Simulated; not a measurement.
**RbBr: a line through a two-coordinate scan**

Aim: follow the energy of RbBr (Pm-3m, No. 221; 2 atoms in the cell) along one coordinate, amplitude of mode 6 (63 cm⁻¹), with the other held at amplitude of mode 5 (63 cm⁻¹) = −0.519 Å.

Computed with an electronic-structure code (DFT PBE, scalar-relativistic, plane waves, PAW, unless a step's input says otherwise).

1 further run of the same task is left out (set aside as unsound or not needed).

### 1 The starting structure

It takes space group Pm-3m (No. 221, cubic). Conventional cell: a = 4.193 Å, b = 4.193 Å, c = 4.193 Å, α = 90.00°, β = 90.00°, γ = 90.00°. Rb (site symmetry m-3m) has 8 Br at 3.63 Å as nearest neighbours. Br (site symmetry m-3m) has 8 Rb at 3.63 Å as nearest neighbours.

Coordinates:

```
CELL_PARAMETERS angstrom
4.19290 0.00000 0.00000
0.00000 4.19290 0.00000
0.00000 0.00000 4.19290
ATOMIC_POSITIONS crystal
Rb 0.00000 0.00000 0.00000
Br 0.50000 0.50000 0.50000
```

It goes back to an entry of the Materials Project, which need not be the stable form.

It is the result of an earlier relaxation at this level (volume 36.86 Å³/atom; gap on the mesh: 3.93 eV).

### 2 What is varied

The energy is mapped over two normal modes frozen in (zone-centre modes of the cell shown).

First coordinate, amplitude of mode 5 (63 cm⁻¹), largest displacement: 11 values from −0.519 Å. Second coordinate, amplitude of mode 6 (63 cm⁻¹), largest displacement: 11 values from −0.519 Å.

Nothing else is relaxed (the cell and all other modes fixed). Energies count from the relaxed high-symmetry cell. Points are written as (first, second).

The modes come from a phonon run on the reference cell, made beforehand.

The patterns, per unit of each coordinate (Å):

| atom | x1 | y1 | z1 | x2 | y2 | z2 |
| --- | --- | --- | --- | --- | --- | --- |
| Rb1 | 0.000 | 0.935 | 0.000 | 0.000 | 0.000 | 0.935 |
| Br2 | 0.000 | -1.000 | 0.000 | 0.000 | 0.000 | -1.000 |

### 3 Grid point (−0.519 Å, −0.519 Å)

input.yaml

```yaml
crystal:
  lattice:
    - [4.1929021031, 0.0, 0.0]
    - [0.0, 4.1929021031, 0.0]
    - [0.0, 0.0, 4.1929021031]
  atoms:
    - { symbol: Rb, position: [0.0, -0.1157227195, -0.1157227195] }
    - { symbol: Br, position: [0.5, 0.6237806148, 0.6237806148] }
basis:
  ecutwfc: 420
kpoints:
  mp_grid: { grid: [6, 6, 6] }
hamiltonian:
  xc: pbe
  pseudopotentials: { kind: paw }
scf:
  occupations: { method: gaussian, width: 0.05 }
output:
  forces: true
  stress: true
  eigenvalues: true
```

On the command line:

```
$ dft run input.yaml --threads 1 --pin off --max-ram 2048MiB --backend cpu --events-out ev --progress --plain --runs-dir out
```

Standard output, shortened:

```text
Warning: RAYON_NUM_THREADS=1 ignored (pool sized by the plan → 1); use --threads N
[...]
Pseudopotentials: kind: paw
Pseudopotential: Rb, paw, valence charge 9, recommended cutoff 420 eV (normal), Rb.paw
Pseudopotential: Br, paw, valence charge 7, recommended cutoff 420 eV (normal), Br.paw
Functional definition: PBE
[...]
Crystal: 2 atoms, lattice volume = 73.713 Å³
Basis set: ecut = 420 eV, 1419 PW (Γ), exchange–correlation on 60×60×60 points (8 copies of the dense FFT grid, shifted against one another)
Bands: 12, of which v1, the nominal top of the filled ones, is band 8 counted from 1 (7 counted from 0)
Symmetry: 4 space group operations
Space group: Amm2 (ITA 38), of the structure as read, at distance tolerance 4.2e-5 Å
k-points: 52 of 216 (time reversal used)
[...]
SCF iter   1: F=—  HF=-6052.092351 eV  |F-HF|=—  |Δ(HF+E_count)|=         —  Δρ=1.15e-3  dr2=9.37e-4  ethr=1.77e-3  ⟨swp⟩=8.4  Hψ=4942  notcnv=0
[...]
SCF iter   6: F=-6052.092796 eV  HF=-6052.092796 eV  |F-HF|=8.79e-10  |Δ(HF+E_count)|=   2.11e-8  Δρ=1.24e-6  dr2=1.14e-9  ethr=1.60e-10  ⟨swp⟩=3.9  Hψ=3259  notcnv=0
[...]
SCF converged after 6 iterations
Free energy (F): -6052.092796 eV
[...]
E sigma→0 (E₀):  -6052.092796 eV
Fermi energy:    4.290396 eV
[...]
--- Forces (eV/Å), atoms counted from 1 ---
  atom   1  Rb     0.00000000     3.01168434     3.01168434
  atom   2  Br     0.00000000    -3.01167390    -3.01167390
[...]
--- Stress (GPa, compression-positive) ---
       24.658556       0.000000       0.000000
        0.000000       7.330744       7.329104
        0.000000       7.329104       7.330744
  P = ⅓ Tr σ = 13.1067 GPa (131.067 kbar)
--- Band table (eV; the first three rows and the last of 52) ---
  k-point 0: bands = ["-22.4368", "-10.7476", "-6.8965", "-6.4539", "-6.2168", "1.6033", "1.6386", "2.0953", "6.2174", "9.3097", "10.2193", "11.1150"]
[...]
```

Run time: 8.1 s. Hardware: 1 thread of Arm Neoverse N1, shared host; peak memory 0.34 GiB.

That is 1.87 eV from the zero.

### 4 The run at (−0.519 Å, −0.415 Å)

Edit input.yaml of step 3 so:

```diff
@@ -6,4 +6,4 @@
   atoms:
-    - { symbol: Rb, position: [0.0, -0.1157227195, -0.1157227195] }
-    - { symbol: Br, position: [0.5, 0.6237806148, 0.6237806148] }
+    - { symbol: Rb, position: [0.0, -0.1157227195, -0.0925781756] }
+    - { symbol: Br, position: [0.5, 0.6237806148, 0.5990244918] }
 basis:
```

On the command line:

```
$ dft run input.yaml --threads 1 --pin off --max-ram 2048MiB --backend cpu --events-out ev --progress --plain --runs-dir out
```

Standard output, shortened:

```text
[...]
SCF converged after 6 iterations
Free energy (F): -6052.646598 eV
[...]
E sigma→0 (E₀):  -6052.646598 eV
Fermi energy:    4.263960 eV
[...]
--- Forces (eV/Å), atoms counted from 1 ---
  atom   1  Rb     0.00000000     2.15501557     2.47863234
  atom   2  Br     0.00000000    -2.15501302    -2.47862756
[...]
--- Stress (GPa, compression-positive) ---
       17.410882       0.000000       0.000000
        0.000000       5.307825       6.101510
        0.000000       6.101510       7.171121
  P = ⅓ Tr σ = 9.9633 GPa (99.633 kbar)
--- Band table (eV; the first three rows and the last of 80) ---
  k-point 0: bands = ["-22.4674", "-10.6406", "-6.7624", "-6.4905", "-6.3266", "1.7017", "1.7650", "2.0260", "6.2465", "8.8596", "9.9910", "11.4038"]
[...]
```

Wall time 12 s (1 thread of Arm Neoverse N1, shared host); peak memory 0.36 GiB.

That is 1.31 eV from the zero.

### 5 The run at (−0.519 Å, −0.311 Å)

Edit input.yaml of step 4 so:

```diff
@@ -6,4 +6,4 @@
   atoms:
-    - { symbol: Rb, position: [0.0, -0.1157227195, -0.0925781756] }
-    - { symbol: Br, position: [0.5, 0.6237806148, 0.5990244918] }
+    - { symbol: Rb, position: [0.0, -0.1157227195, -0.0694336317] }
+    - { symbol: Br, position: [0.5, 0.6237806148, 0.5742683689] }
 basis:
```

On the command line:

```
$ dft run input.yaml --threads 1 --pin off --max-ram 2048MiB --backend cpu --events-out ev --progress --plain --runs-dir out
```

Standard output, shortened:

```text
Warning: RAYON_NUM_THREADS=1 ignored (pool sized by the plan → 1); use --threads N
[...]
[... 4 set-up lines as earlier in the session ...]
[...]
Crystal: 2 atoms, lattice volume = 73.713 Å³
Basis set: ecut = 420 eV, 1419 PW (Γ), exchange–correlation on 60×60×60 points (8 copies of the dense FFT grid, shifted against one another)
Bands: 12, of which v1, the nominal top of the filled ones, is band 8 counted from 1 (7 counted from 0)
Symmetry: 2 space group operations
Space group: Pm (ITA 6), of the structure as read, at distance tolerance 4.2e-5 Å
k-points: 80 of 216 (time reversal used)
[...]
SCF iter   1: F=—  HF=-6053.081750 eV  |F-HF|=—  |Δ(HF+E_count)|=         —  Δρ=6.17e-4  dr2=2.73e-4  ethr=1.77e-3  ⟨swp⟩=8.3  Hψ=7348  notcnv=0
[...]
SCF iter   6: F=-6053.082224 eV  HF=-6053.082224 eV  |F-HF|=8.28e-11  |Δ(HF+E_count)|=   1.93e-8  Δρ=8.81e-7  dr2=6.60e-10  ethr=5.35e-11  ⟨swp⟩=3.2  Hψ=4479  notcnv=0
[...]
SCF converged after 6 iterations
Free energy (F): -6053.082224 eV
[...]
E sigma→0 (E₀):  -6053.082224 eV
Fermi energy:    4.259088 eV
[...]
--- Forces (eV/Å), atoms counted from 1 ---
  atom   1  Rb     0.00000000     1.49160757     1.85170372
  atom   2  Br     0.00000000    -1.49161471    -1.85170876
[...]
--- Stress (GPa, compression-positive) ---
       11.760200       0.000000       0.000000
        0.000000       3.763412       4.614641
        0.000000       4.614641       6.503667
  P = ⅓ Tr σ = 7.3424 GPa (73.424 kbar)
--- Band table (eV; the first three rows and the last of 80) ---
  k-point 0: bands = ["-22.5061", "-10.5284", "-6.6831", "-6.5350", "-6.4355", "1.7918", "1.9060", "2.0226", "6.2604", "8.4079", "9.8517", "11.6749"]
[...]
```

Wall time 12 s (1 thread of Arm Neoverse N1, shared host); peak memory 0.36 GiB.

That is 0.88 eV from the zero.

### 6 Grid point (−0.519 Å, −0.208 Å)

Edit input.yaml of step 5 so:

```diff
@@ -6,4 +6,4 @@
   atoms:
-    - { symbol: Rb, position: [0.0, -0.1157227195, -0.0694336317] }
-    - { symbol: Br, position: [0.5, 0.6237806148, 0.5742683689] }
+    - { symbol: Rb, position: [0.0, -0.1157227195, -0.0462890878] }
+    - { symbol: Br, position: [0.5, 0.6237806148, 0.5495122459] }
 basis:
```

On the command line:

```
$ dft run input.yaml --threads 1 --pin off --max-ram 2048MiB --backend cpu --events-out ev --progress --plain --runs-dir out
```

Standard output, shortened:

```text
[...]
SCF converged after 6 iterations
Free energy (F): -6053.389599 eV
[...]
E sigma→0 (E₀):  -6053.389599 eV
Fermi energy:    4.273099 eV
[...]
--- Forces (eV/Å), atoms counted from 1 ---
  atom   1  Rb     0.00000000     1.02802569     1.21128513
  atom   2  Br     0.00000000    -1.02803464    -1.21128669
[...]
--- Stress (GPa, compression-positive) ---
        7.801894       0.000000       0.000000
        0.000000       2.699804       3.054249
        0.000000       3.054249       5.659876
  P = ⅓ Tr σ = 5.3872 GPa (53.872 kbar)
--- Band table (eV; the first three rows and the last of 80) ---
  k-point 0: bands = ["-22.5448", "-10.4303", "-6.6469", "-6.5795", "-6.5271", "1.8807", "2.0142", "2.0544", "6.2652", "8.0469", "9.7739", "11.7358"]
[...]
```

Wall time 12 s (1 thread of Arm Neoverse N1, shared host); peak memory 0.36 GiB.

On the map this point reads 0.57 eV.

### 7 Grid point (−0.519 Å, −0.104 Å)

Edit input.yaml of step 6 so:

```diff
@@ -6,4 +6,4 @@
   atoms:
-    - { symbol: Rb, position: [0.0, -0.1157227195, -0.0462890878] }
-    - { symbol: Br, position: [0.5, 0.6237806148, 0.5495122459] }
+    - { symbol: Rb, position: [0.0, -0.1157227195, -0.0231445439] }
+    - { symbol: Br, position: [0.5, 0.6237806148, 0.524756123] }
 basis:
```

On the command line:

```
$ dft run input.yaml --threads 1 --pin off --max-ram 2048MiB --backend cpu --events-out ev --progress --plain --runs-dir out
```

Standard output, shortened:

```text
Warning: RAYON_NUM_THREADS=1 ignored (pool sized by the plan → 1); use --threads N
[...]
[... 4 set-up lines as earlier in the session ...]
[...]
Crystal: 2 atoms, lattice volume = 73.713 Å³
Basis set: ecut = 420 eV, 1419 PW (Γ), exchange–correlation on 60×60×60 points (8 copies of the dense FFT grid, shifted against one another)
Bands: 12, of which v1, the nominal top of the filled ones, is band 8 counted from 1 (7 counted from 0)
[... 2 set-up lines as earlier in the session ...]
k-points: 80 of 216 (time reversal used)
[...]
SCF iter   1: F=—  HF=-6053.569998 eV  |F-HF|=—  |Δ(HF+E_count)|=         —  Δρ=4.72e-4  dr2=1.49e-4  ethr=1.77e-3  ⟨swp⟩=8.2  Hψ=7154  notcnv=0
[...]
SCF iter   6: F=-6053.570437 eV  HF=-6053.570437 eV  |F-HF|=6.18e-11  |Δ(HF+E_count)|=   1.33e-8  Δρ=3.58e-7  dr2=7.98e-11  ethr=2.11e-11  ⟨swp⟩=2.7  Hψ=4360  notcnv=0
[...]
SCF converged after 6 iterations
Free energy (F): -6053.570437 eV
[...]
E sigma→0 (E₀):  -6053.570437 eV
Fermi energy:    4.287859 eV
[...]
--- Forces (eV/Å), atoms counted from 1 ---
  atom   1  Rb     0.00000000     0.75650053     0.59431902
  atom   2  Br     0.00000000    -0.75650027    -0.59431705
[...]
--- Stress (GPa, compression-positive) ---
        5.485010       0.000000       0.000000
        0.000000       2.084867       1.511710
        0.000000       1.511710       4.982353
  P = ⅓ Tr σ = 4.1841 GPa (41.841 kbar)
--- Band table (eV; the first three rows and the last of 80) ---
  k-point 0: bands = ["-22.5735", "-10.3634", "-6.6354", "-6.6169", "-6.5839", "1.9452", "2.0811", "2.0891", "6.2654", "7.8193", "9.7339", "11.6265"]
[...]
```

Wall time 12 s (1 thread of Arm Neoverse N1, shared host); peak memory 0.36 GiB.

Energy on the map's scale: 0.39 eV.

### 8 Point (−0.519 Å, 0.000 Å)

Edit input.yaml of step 7 so:

```diff
@@ -6,4 +6,4 @@
   atoms:
-    - { symbol: Rb, position: [0.0, -0.1157227195, -0.0231445439] }
-    - { symbol: Br, position: [0.5, 0.6237806148, 0.524756123] }
+    - { symbol: Rb, position: [0.0, -0.1157227195, 0.0] }
+    - { symbol: Br, position: [0.5, 0.6237806148, 0.5] }
 basis:
@@ -21 +21,5 @@
   eigenvalues: true
+  write_density: true
+  write_potential: true
+  elf: true
+  volumetric_format: npy
```

On the command line:

```
$ dft run input.yaml --threads 1 --pin off --max-ram 2048MiB --backend cpu --events-out ev --progress --plain --runs-dir out
```

Standard output, shortened:

```text
[...]
SCF converged after 6 iterations
Free energy (F): -6053.629894 eV
[...]
E sigma→0 (E₀):  -6053.629894 eV
Fermi energy:    4.293793 eV
[...]
--- Forces (eV/Å), atoms counted from 1 ---
  atom   1  Rb    -0.00000000     0.66734163     0.00000000
  atom   2  Br    -0.00000000    -0.66733632     0.00000000
[...]
--- Stress (GPa, compression-positive) ---
        4.725283      -0.000000       0.000000
        0.000000       1.884545       0.000000
        0.000000       0.000000       4.725283
  P = ⅓ Tr σ = 3.7784 GPa (37.784 kbar)
--- Band table (eV; the first three rows and the last of 40) ---
  k-point 0: bands = ["-22.5841", "-10.3397", "-6.6335", "-6.6335", "-6.6011", "1.9688", "2.1035", "2.1035", "6.2649", "7.7420", "9.7215", "11.5866"]
[...]
```

Run time: 8.5 s. Hardware: 1 thread of Arm Neoverse N1, shared host; peak memory 0.33 GiB.

Density in a lattice plane of the grid's cell (edges 4.19 and 4.19 Å, at 0.624 of the third edge), which holds Br.

Ten even steps from '0' (0.03 e/Å³) to '9' (1.14 e/Å³):
```
322110000000000000001122
221100000000000000000112
111000000000000000000011
000000001112221110000000
000000012234443221000000
000000123567776532100000
000001246899999864210000
000011358998789985311000
000012469974347996421000
000012479962126997421000
000012469974347996421000
000011358998789985311000
000001246899999864210000
000000123567776532100000
000000012234443221000000
000000001112221110000000
111000000000000000000011
221100000000000000000112
322110000000000000001122
332110000000000000001123
```
Columns run along the first of these edges and rows up along the second, over one cell in 24 and 20 even steps from the bottom left corner. Atoms in the plane (fractional): Br at (0.50, 0.50).

ELF in the same plane.

Ten even steps from ' ' (0.01) to '@' (0.88):
```
%%%%%%**==::                          ::==**%%%%
%%##**==::..      ..::::--::::..      ..::==**##
**++==::..    ..::==++******++==::..    ..::==++
::::..      ..--++##%%%%%%%%%%##++--..      ..::
          ::==**%%@@@@@@@@@@@@@@%%**==::        
        ::==##%%@@@@@@@@@@@@@@@@@@%%##==::      
      ::==**%%@@@@@@@@%%##%%@@@@@@@@%%**==::    
    ..--**%%@@@@@@%%++--::--++%%@@@@@@%%**--..  
    ..==##%%@@@@@@**::      ::**@@@@@@%%##==..  
    ::++##@@@@@@@@++..      ..++@@@@@@@@##++::  
    ..==##%%@@@@@@**::      ::**@@@@@@%%##==..  
    ..--**%%@@@@@@%%++--::--++%%@@@@@@%%**--..  
      ::==**%%@@@@@@@@%%##%%@@@@@@@@%%**==::    
        ::==##%%@@@@@@@@@@@@@@@@@@%%##==::      
          ::==**%%@@@@@@@@@@@@@@%%**==::        
::::..      ..--++##%%%%%%%%%%##++--..      ..::
**++==::..    ..::==++******++==::..    ..::==++
%%##**==::..      ..::::--::::..      ..::==**##
%%%%%%**==::                          ::==**%%%%
@@@@%%##==::                          ::==##%%@@
```
Columns run along the first of these edges and rows up along the second, over one cell in 24 and 20 even steps from the bottom left corner. Atoms in the plane (fractional): Br at (0.50, 0.50).

Both are smooth fields of the valence electrons: close to the nuclei they are not physical.

Maxima of ELF outside the ion cores: 0.88 in the shell around Br, 0.9 Å from Br.

Energy on the map's scale: 0.33 eV.

### 9 Results

| amplitude of mode 6 (63 cm⁻¹), largest displacement (Å) | step | energy (eV) | slope (eV per Å) | pressure (GPa) | band gap on the k-mesh (eV) | largest force on an atom (eV/Å) |
| --- | --- | --- | --- | --- | --- | --- |
| −0.519 | 3 | 1.87 | −5.8 | 13.1 | 3.855 | 4.26 |
| −0.415 | 4 | 1.31 | −4.8 | 10.0 | 3.966 | 3.28 |
| −0.311 | 5 | 0.88 | −3.6 | 7.3 | 4.003 | 2.38 |
| −0.208 | 6 | 0.57 | −2.3 | 5.4 | 3.985 | 1.59 |
| −0.104 | 7 | 0.39 | −1.1 | 4.2 | 3.955 | 0.96 |
| 0.000 | 8 | 0.33 | 0.0 | 3.8 | 3.943 | 0.67 |
| 0.104 | – | 0.39 | 1.1 | 4.2 | 3.955 | 0.96 |
| 0.208 | – | 0.57 | 2.3 | 5.4 | 3.985 | 1.59 |
| 0.311 | – | 0.88 | 3.6 | 7.3 | 4.003 | 2.38 |
| 0.415 | – | 1.31 | 4.8 | 10.0 | 3.966 | 3.28 |
| 0.519 | – | 1.87 | 5.8 | 13.1 | 3.855 | 4.26 |

Energies count from the relaxed high-symmetry cell. Rows without a step come from runs not printed here or follow by symmetry. Slopes come from the forces (and the stress, where the cell changes), not from differences of energies.

Along the line the energy is lowest at 0.000 Å, 0.33 eV from the zero. A fit to energies and slopes at the lowest point and its two neighbours puts the minimum at 0.0000 Å, with a curvature of about 11 eV per Å². The highest point computed, at −0.519 Å, lies 1.54 eV above the lowest. This is one cut through a surface in two coordinates; the map's lowest point lies off it. A rigid map gives upper bounds: relaxing the other coordinates can only lower a point.

These are semilocal Kohn-Sham gaps, which aren't the measured quantity. Such gaps usually fall short of the measured ones.
